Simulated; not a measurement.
# C5H6N2: a spread of methods and bases, part 2 of 2

Gaussian basis; the settings change from run to run. Earlier steps stand in the parts before.

### Step 6. revPBE/aug-cc-pVDZ

Set apart from the defaults: atoms shaken by 0.08 Å, D3(BJ) dispersion, high accuracy.

in.yaml

```yaml
crystal:
  periodic: [false, false, false]
  atoms:
    - {symbol: N, position_ang: [0.372475, -1.086594, 1.706024]}
    - {symbol: C, position_ang: [0.084193, -0.220806, 0.653195]}
    - {symbol: C, position_ang: [0.106765, -0.849155, -0.640623]}
    - {symbol: C, position_ang: [0.109768, 0.012981, -1.607317]}
    - {symbol: C, position_ang: [-0.354346, 1.193735, -1.512744]}
    - {symbol: N, position_ang: [-0.435977, 1.809382, -0.326495]}
    - {symbol: C, position_ang: [-0.306627, 0.896028, 0.810159]}
    - {symbol: H, position_ang: [0.246237, -2.150354, 1.708418]}
    - {symbol: H, position_ang: [-0.027248, -0.717008, 2.638157]}
    - {symbol: H, position_ang: [0.563070, -1.843174, -0.803520]}
    - {symbol: H, position_ang: [0.365234, -0.364002, -2.629208]}
    - {symbol: H, position_ang: [-0.423805, 2.065035, -2.244904]}
    - {symbol: H, position_ang: [-0.458786, 1.366697, 1.862892]}
basis:
  gaussian: {orbitals: aug-cc-pVDZ}
hamiltonian: {xc: {name: revPBE}, dispersion: d3bj}
accuracy: high
```

Started as:

```
dft run in.yaml --threads 2 --pin off --events-out ev --progress --plain --max-ram 32768MiB --backend cpu
```

Log:

```text
Functional definition: revPBE
  name "revPBE"
  cite "Zhang & Yang, Phys. Rev. Lett. 80, 890 (1998) doi:10.1103/PhysRevLett.80.890"
  cite "Perdew, Burke & Ernzerhof, Phys. Rev. Lett. 77, 3865 (1996) doi:10.1103/PhysRevLett.77.3865"
  parameter kappa = 1.245
  parameter beta = 0.06672455060314922
  exchange = pbe_x(kappa = kappa, mu = beta*pi^2/3)
  correlation = pbe_c(beta = beta)
4173 factors; integrals over basis functions are off by at most 3.2e-9 eV
mean field evaluation 1: about -8238.0741 eV, gradient 8.8e1 eV
mean field evaluation 2: about -8149.1282 eV, gradient 1.9e2 eV
mean field evaluation 4: about -8255.8012 eV, gradient 2.9e1 eV
mean field evaluation 8: about -8258.0233 eV, gradient 3.9e-1 eV
mean field evaluation 16: about -8258.0228 eV, gradient 9.7e-4 eV
mean field -8258.02277014 eV, -303.4767393136 hartree, gradient 2.5e-8 eV, S^2 0.000000; 0 other end points of the search recorded, 0 dependent functions left out
reference -8258.02278009 eV, -303.4767396794 hartree; 25, 25 occupied and 190, 190 virtual orbitals, 4173 factors
Total energy: -8258.88946452 eV, -303.5085897447 hartree
```

Wall time 21 s (2 threads of AMD EPYC 7R13, shared host); peak memory 1.4 GiB.

### Step 7. B97M-V/6-31G*

This run has finite nuclei.

in.yaml

```yaml
crystal:
  periodic: [false, false, false]
  atoms:
    - {symbol: N, position_ang: [0.398235, -1.138440, 1.809282]}
    - {symbol: C, position_ang: [0.131789, -0.358490, 0.699788]}
    - {symbol: C, position_ang: [0.281414, -0.844035, -0.596745]}
    - {symbol: C, position_ang: [0.053969, 0.006930, -1.662074]}
    - {symbol: C, position_ang: [-0.315366, 1.319727, -1.412849]}
    - {symbol: N, position_ang: [-0.462806, 1.797128, -0.181735]}
    - {symbol: C, position_ang: [-0.245745, 0.981916, 0.835547]}
    - {symbol: H, position_ang: [0.310341, -2.132461, 1.678368]}
    - {symbol: H, position_ang: [-0.016746, -0.823742, 2.670803]}
    - {symbol: H, position_ang: [0.576305, -1.875348, -0.763128]}
    - {symbol: H, position_ang: [0.162523, -0.346541, -2.680722]}
    - {symbol: H, position_ang: [-0.500714, 2.011269, -2.228748]}
    - {symbol: H, position_ang: [-0.373188, 1.402075, 1.832212]}
basis:
  gaussian: {orbitals: "6-31G*", nuclear_model: gaussian}
hamiltonian: {xc: {name: B97M-V}}
output: {forces: true}
```

Same command.

Log, cut to the lines that bear on the results:

```text
Functional definition: B97M-V
  name "B97M-V"
  cite "Mardirossian & Head-Gordon, J. Chem. Phys. 142, 074111 (2015) doi:10.1063/1.4907719"
  cite "Becke, J. Chem. Phys. 107, 8554 (1997) doi:10.1063/1.475007"
  cite "Vydrov & Van Voorhis, J. Chem. Phys. 133, 244103 (2010) doi:10.1063/1.3521275"
  # Of w^i u^j: cxij and so on, Table III.
[...]
  gx(w, u) = cx00 + cx01*u + cx02*u^2 + (cx10 + cx11*u)*w
  gss(w, u) = css00 + css02*u^2 + css10*w + (css32*w^3 + css42*w^4)*u^2
  gos(w, u) = cos00 + cos01*u + cos03*u^3 + cos10*w + cos32*w^3*u^2
[...]
      + integral(e_c_pw_mod_opposite_spin*gos(b97_w_opposite, b97_u_opposite)) + vv10(b, c)
1435 factors; their error is unknown
[...]
mean field -8262.17659263 eV, -303.6293894746 hartree, gradient 4.0e-5 eV, S^2 0.000000; 0 other end points of the search recorded, 0 dependent functions left out
[...]
Atom 3 at     0.053969     0.006930    -1.662074 Å, force     0.030322    -0.047192    -0.199954 eV/Å
Atom 4 at    -0.315366     1.319727    -1.412849 Å, force     0.013886    -0.039346    -0.164168 eV/Å
Atom 5 at    -0.462806     1.797128    -0.181735 Å, force    -0.118720     0.447041     0.086015 eV/Å
Atom 6 at    -0.245745     0.981916     0.835547 Å, force     0.019941    -0.090618     0.119697 eV/Å
Atom 7 at     0.310341    -2.132461     1.678368 Å, force    -0.083229    -0.007790     0.015712 eV/Å
Atom 8 at    -0.016746    -0.823742     2.670803 Å, force    -0.078195    -0.035971    -0.012364 eV/Å
Atom 9 at     0.576305    -1.875348    -0.763128 Å, force    -0.000843    -0.015309     0.015603 eV/Å
Atom 10 at     0.162523    -0.346541    -2.680722 Å, force     0.001488    -0.015171     0.003421 eV/Å
Atom 11 at    -0.500714     2.011269    -2.228748 Å, force    -0.005616     0.006356     0.032593 eV/Å
Atom 12 at    -0.373188     1.402075     1.832212 Å, force    -0.006700     0.012396     0.000385 eV/Å
Dipole moment:    -0.046273    -0.654275     0.185890 e Å
```

Run time: 7.5 s. Hardware: 2 threads of AMD EPYC 7R13, shared host.

Largest force 0.470 eV/Å, dipole 3.27 D.

### Step 8. CAM-B3LYP/cc-pVTZ

This run has D3(BJ) with three-body dispersion.

in.yaml: that of step 7 with these lines changed.

```diff
@@ -17,4 +17,4 @@
 basis:
-  gaussian: {orbitals: "6-31G*", nuclear_model: gaussian}
-hamiltonian: {xc: {name: B97M-V}}
+  gaussian: {orbitals: cc-pVTZ}
+hamiltonian: {xc: {name: CAM-B3LYP}, dispersion: d3bjatm}
 output: {forces: true}
```

Started as:

```
dft run in.yaml --threads 2 --pin off --events-out ev --progress --plain --max-ram 32768MiB --backend cuda --devices 0, --max-vram 18GiB
```

Log, cut to the lines that bear on the results:

```text
Functional definition: CAM-B3LYP
  name "CAM-B3LYP"
  cite "Yanai, Tew & Handy, Chem. Phys. Lett. 393, 51 (2004) doi:10.1016/j.cplett.2004.06.011"
  cite "Iikura, Tsuneda, Yanai & Hirao, J. Chem. Phys. 115, 3540 (2001) doi:10.1063/1.1383587"
  cite "Becke, Phys. Rev. A 38, 3098 (1988) doi:10.1103/PhysRevA.38.3098"
  cite "Lee, Yang & Parr, Phys. Rev. B 37, 785 (1988) doi:10.1103/PhysRevB.37.785"
  cite "Vosko, Wilk & Nusair, Can. J. Phys. 58, 1200 (1980) doi:10.1139/p80-159"
[...]
  # Exact exchange under (alpha + beta erf(omega r))/r, Becke's under what is left of 1/r.
[...]
1530 factors; their error is unknown
393 factors; integrals over basis functions are off by at most 1.2e-5 eV
[...]
mean field -8261.08856425 eV, -303.5894051691 hartree, gradient 2.7e-5 eV, S^2 0.000000; 0 other end points of the search recorded, 0 dependent functions left out
[...]
Atom 3 at     0.053969     0.006930    -1.662074 Å, force    -0.013340     0.025934     0.036164 eV/Å
Atom 4 at    -0.315366     1.319727    -1.412849 Å, force     0.007982    -0.020025    -0.084663 eV/Å
Atom 5 at    -0.462806     1.797128    -0.181735 Å, force     0.024754    -0.102333    -0.031098 eV/Å
Atom 6 at    -0.245745     0.981916     0.835547 Å, force     0.009759    -0.057317     0.088769 eV/Å
Atom 7 at     0.310341    -2.132461     1.678368 Å, force     0.002897     0.041541     0.012112 eV/Å
Atom 8 at    -0.016746    -0.823742     2.670803 Å, force     0.018878    -0.022793    -0.028662 eV/Å
Atom 9 at     0.576305    -1.875348    -0.763128 Å, force    -0.025935     0.102709     0.022356 eV/Å
Atom 10 at     0.162523    -0.346541    -2.680722 Å, force    -0.013051     0.044257     0.100295 eV/Å
Atom 11 at    -0.500714     2.011269    -2.228748 Å, force     0.021114    -0.073591     0.079766 eV/Å
Atom 12 at    -0.373188     1.402075     1.832212 Å, force     0.018024    -0.047886    -0.097878 eV/Å
Dipole moment:    -0.017634    -0.652586     0.168097 e Å
```

Wall time 9.5 s (1 × H100 (card shared with other runs) with 2 threads of AMD EPYC 7R13, shared host); peak host memory 0.87 GiB.

Largest force 0.323 eV/Å, dipole 3.24 D.

### Step 9. RPBE/STO-3G

Options: a point charge of 0.50 e beside it, D3(BJ) dispersion.

in.yaml: that of step 8 with these lines changed.

```diff
@@ -17,4 +17,4 @@
 basis:
-  gaussian: {orbitals: cc-pVTZ}
-hamiltonian: {xc: {name: CAM-B3LYP}, dispersion: d3bjatm}
+  gaussian: {orbitals: STO-3G, point_charges: [{charge: 0.50, position_ang: [3.081, 0.136, -0.902]}]}
+hamiltonian: {xc: {name: RPBE}, dispersion: d3bj}
 output: {forces: true}
```

Started as:

```
dft run in.yaml --threads 2 --pin off --events-out ev --progress --plain --max-ram 32768MiB --backend cpu
```

Log, cut to the lines that bear on the results:

```text
Functional definition: RPBE
  name "RPBE"
  cite "Hammer, Hansen & Nørskov, Phys. Rev. B 59, 7413 (1999) doi:10.1103/PhysRevB.59.7413"
  cite "Perdew, Burke & Ernzerhof, Phys. Rev. Lett. 77, 3865 (1996) doi:10.1103/PhysRevLett.77.3865"
[...]
579 factors; integrals over basis functions are off by at most 4.6e-5 eV
[...]
mean field -8159.67890543 eV, -299.8626689454 hartree, gradient 4.6e-5 eV, S^2 0.000000; 0 other end points of the search recorded, 0 dependent functions left out
[...]
reference -8159.67893051 eV, -299.8626698673 hartree; 25, 25 occupied and 16, 16 virtual orbitals, 579 factors
Total energy: -8161.38170455 eV, -299.9252456589 hartree
Atom 0 at     0.398235    -1.138440     1.809282 Å, force     1.518297     0.333542    -0.072641 eV/Å
Atom 1 at     0.131789    -0.358490     0.699788 Å, force    -0.138576    -0.290301     0.233912 eV/Å
[...]
Atom 3 at     0.053969     0.006930    -1.662074 Å, force     0.212357    -0.499609    -0.845824 eV/Å
Atom 4 at    -0.315366     1.319727    -1.412849 Å, force     0.159931    -0.417571    -2.238757 eV/Å
Atom 5 at    -0.462806     1.797128    -0.181735 Å, force    -1.123719     4.121923     0.812421 eV/Å
Atom 6 at    -0.245745     0.981916     0.835547 Å, force     0.155490    -0.496695     1.953100 eV/Å
Atom 7 at     0.310341    -2.132461     1.678368 Å, force    -0.170082    -2.239625    -0.277984 eV/Å
Atom 8 at    -0.016746    -0.823742     2.670803 Å, force    -0.894668     0.722826     1.907988 eV/Å
Atom 9 at     0.576305    -1.875348    -0.763128 Å, force     0.135274    -0.768273    -0.082717 eV/Å
Atom 10 at     0.162523    -0.346541    -2.680722 Å, force     0.068405    -0.341121    -0.823216 eV/Å
Atom 11 at    -0.500714     2.011269    -2.228748 Å, force    -0.168910     0.575235    -0.774306 eV/Å
Atom 12 at    -0.373188     1.402075     1.832212 Å, force    -0.103956     0.253702     0.850817 eV/Å
Dipole moment:    -0.094546    -0.625442     0.313877 e Å
```

Wall time 1.2 s (2 threads of AMD EPYC 7R13, shared host).

Largest force 4.349 eV/Å, dipole 3.39 D.

### Step 10. CAM-B3LYP/def2-mTZVPP

Set apart from the defaults: D4 dispersion, the search for lower states set to light.

in.yaml: that of step 9 with these lines changed.

```diff
@@ -17,4 +17,4 @@
 basis:
-  gaussian: {orbitals: STO-3G, point_charges: [{charge: 0.50, position_ang: [3.081, 0.136, -0.902]}]}
-hamiltonian: {xc: {name: RPBE}, dispersion: d3bj}
-output: {forces: true}
+  gaussian: {orbitals: def2-mTZVPP}
+hamiltonian: {xc: {name: CAM-B3LYP}, dispersion: d4}
+scf: {lower_state_search: light}
```

Launched as before.

Log, cut to the lines that bear on the results:

```text
Functional definition: CAM-B3LYP
  name "CAM-B3LYP"
  cite "Yanai, Tew & Handy, Chem. Phys. Lett. 393, 51 (2004) doi:10.1016/j.cplett.2004.06.011"
  cite "Iikura, Tsuneda, Yanai & Hirao, J. Chem. Phys. 115, 3540 (2001) doi:10.1063/1.1383587"
  cite "Becke, Phys. Rev. A 38, 3098 (1988) doi:10.1103/PhysRevA.38.3098"
  cite "Lee, Yang & Parr, Phys. Rev. B 37, 785 (1988) doi:10.1103/PhysRevB.37.785"
  cite "Vosko, Wilk & Nusair, Can. J. Phys. 58, 1200 (1980) doi:10.1139/p80-159"
[...]
  # Exact exchange under (alpha + beta erf(omega r))/r, Becke's under what is left of 1/r.
[...]
1576 factors; their error is unknown
419 factors; integrals over basis functions are off by at most 1.4e-5 eV
[...]
mean field -8260.89935170 eV, -303.5824517362 hartree, gradient 5.1e-5 eV, S^2 0.000000; 0 other end points of the search recorded, 0 dependent functions left out
reference -8260.89947616 eV, -303.5824563102 hartree; 25, 25 occupied and 148, 148 virtual orbitals, 1576 factors
Total energy: -8261.17747091 eV, -303.5926724288 hartree
```

Run time: 3.7 s. Hardware: 2 threads of AMD EPYC 7R13, shared host.

### Step 11. All runs side by side

```csv
level,charge,multiplicity,geometry,functions,energy (eV),time
B97/STO-3G,1,2,scaled,41,-8136.582,5.5 s
MP2/STO-3G,0,1,"relaxed, point charge",41,-8118.489,0.25 s
B97M-V/def2-SVP,1,2,"relaxed, point charge",128,-8244.522,2 min
revPBE/6-31G,-1,2,shaken,75,-8255.078,9.1 s
revPBE/aug-cc-pVDZ,0,1,shaken,215,-8258.889,21 s
B97M-V/6-31G*,0,1,relaxed,117,-8262.177,7.5 s
CAM-B3LYP/cc-pVTZ,0,1,relaxed,294,-8261.341,9.5 s
RPBE/STO-3G,0,1,"relaxed, point charge",41,-8161.382,1.2 s
CAM-B3LYP/def2-mTZVPP,0,1,relaxed,173,-8261.177,3.7 s
```

### Step 12. Outcome

This closing draws on all 2 parts.

| quantity | value |
| --- | --- |
| runs | 9 |
| quickest | MP2/STO-3G, 0.25 s |
| slowest | B97M-V/def2-SVP, 2 min |
| spread of total energies, same state and geometry | 1.0 eV |
| dipole, same state and geometry | 3.24 to 3.27 D |

What this shows: B97M-V/def2-SVP took 481 times as long as MP2/STO-3G. The jobs differ in tasks and options as well as level. The totals spread over 1 eV; they can't be compared across methods or bases. At the PBE0-D4/def2-TZVP geometry and in the same state, runs without warnings or point charges leave forces up to 0.47 eV/Å (B97M-V/6-31G*).
